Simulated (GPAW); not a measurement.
Runs of GPAW 26.7.0 on Ir3Rh. It takes space group Pm-3m (No. 221, cubic). Conventional cell: a = 3.840 Å, b = 3.840 Å, c = 3.840 Å, α = 90.00°, β = 90.00°, γ = 90.00°. Around Ir (site symmetry 4/mmm) lie 8 Ir at 2.72 Å and 4 Rh at 2.72 Å. Around Rh (site symmetry m-3m) lie 12 Ir at 2.72 Å. The cell comes from a database or a generator and needn't be the stable form of this composition.

```tsv
task	level	potentials or basis	cell	optimizer	fmax	max steps	convergence	band path	gap on the mesh (eV)	pressure (GPa)	V0 of scaled cells (Å³/atom)	relaxed volume (Å³/atom)	B0 (GPa)
relaxation of cell and atoms	PBEsol+D3(BJ)+ATM	PAW data sets generated in the run's folder for this functional, pw	relaxed	BFGS	0.02 eV/Å	60	density=1e-05 forces=0.0001	-	none	0.0	-	(b)	-
single point	PBEsol	PAW data sets generated in the run's folder for this functional, pw	as given	-	-	-	-	-	none	-6.3	-	-	-
equation of state	LDA	the program's PAW data sets (release 1.2.1) made for this functional, pw	as given	-	-	-	-	-	-	-	13.64	-	381
relaxation of cell and atoms	PBEsol+D4	PAW data sets generated in the run's folder for this functional, pw	relaxed	BFGS	0.02 eV/Å	60	density=1e-05 forces=0.0001	-	none	0.0	-	13.69	-
relaxation of cell and atoms	PBEsol+D3	PAW data sets generated in the run's folder for this functional, pw	relaxed	BFGS	0.02 eV/Å	60	density=1e-05 forces=0.0001	-	none	0.0	-	13.60	-
relaxation of cell and atoms	PBEsol	PAW data sets generated in the run's folder for this functional, pw	relaxed	BFGS	0.02 eV/Å	60	density=1e-05 forces=0.0001	-	none	0.1	-	13.90	-
band structure	LDA	the program's PAW data sets (release 1.2.1) made for this functional, pw	as given	-	-	-	-	GXMGRX,MR	-	(a)	-	-	-
equation of state	PBEsol	PAW data sets generated in the run's folder for this functional, pw	as given	-	-	-	-	-	-	-	13.91	-	362
```

Alike in all rows: no spin polarisation; k mesh 7 × 7 × 7; cutoff (eV) 600; smearing fermi-dirac 0.05 eV.

Estimate the missing entries.

(a) -13.0; (b) 13.68.

Caveats: the real-space grid changes only in steps as the cell moves (some runs); pairwise dispersion overbinds metals, which lowers pressure and volume (some runs).

A k mesh can miss the band edges, and the runs leave out spin-orbit coupling on Ir, Rh.

A gap of «none» marks a metal or a gap under the smearing width.

Not every run made on this cell is shown here.

Time and hardware: 8 timed runs behind this (inputs of 4 atoms) needed 28 s to 4.6 min of wall time each (median 2.4 min), on one thread of Arm Neoverse V2 or Intel Xeon 6975P-C (Granite Rapids). Among them: PBEsol single point, 28 s; PBEsol cell relaxation, 1.8 min; LDA band structure, 1.9 min; PBEsol+D4 cell relaxation, 2.4 min; LDA equation of state, 4.4 min; PBEsol equation of state, 4.6 min. Each time covers all that its run computed. The hosts were shared, so the times are rough.
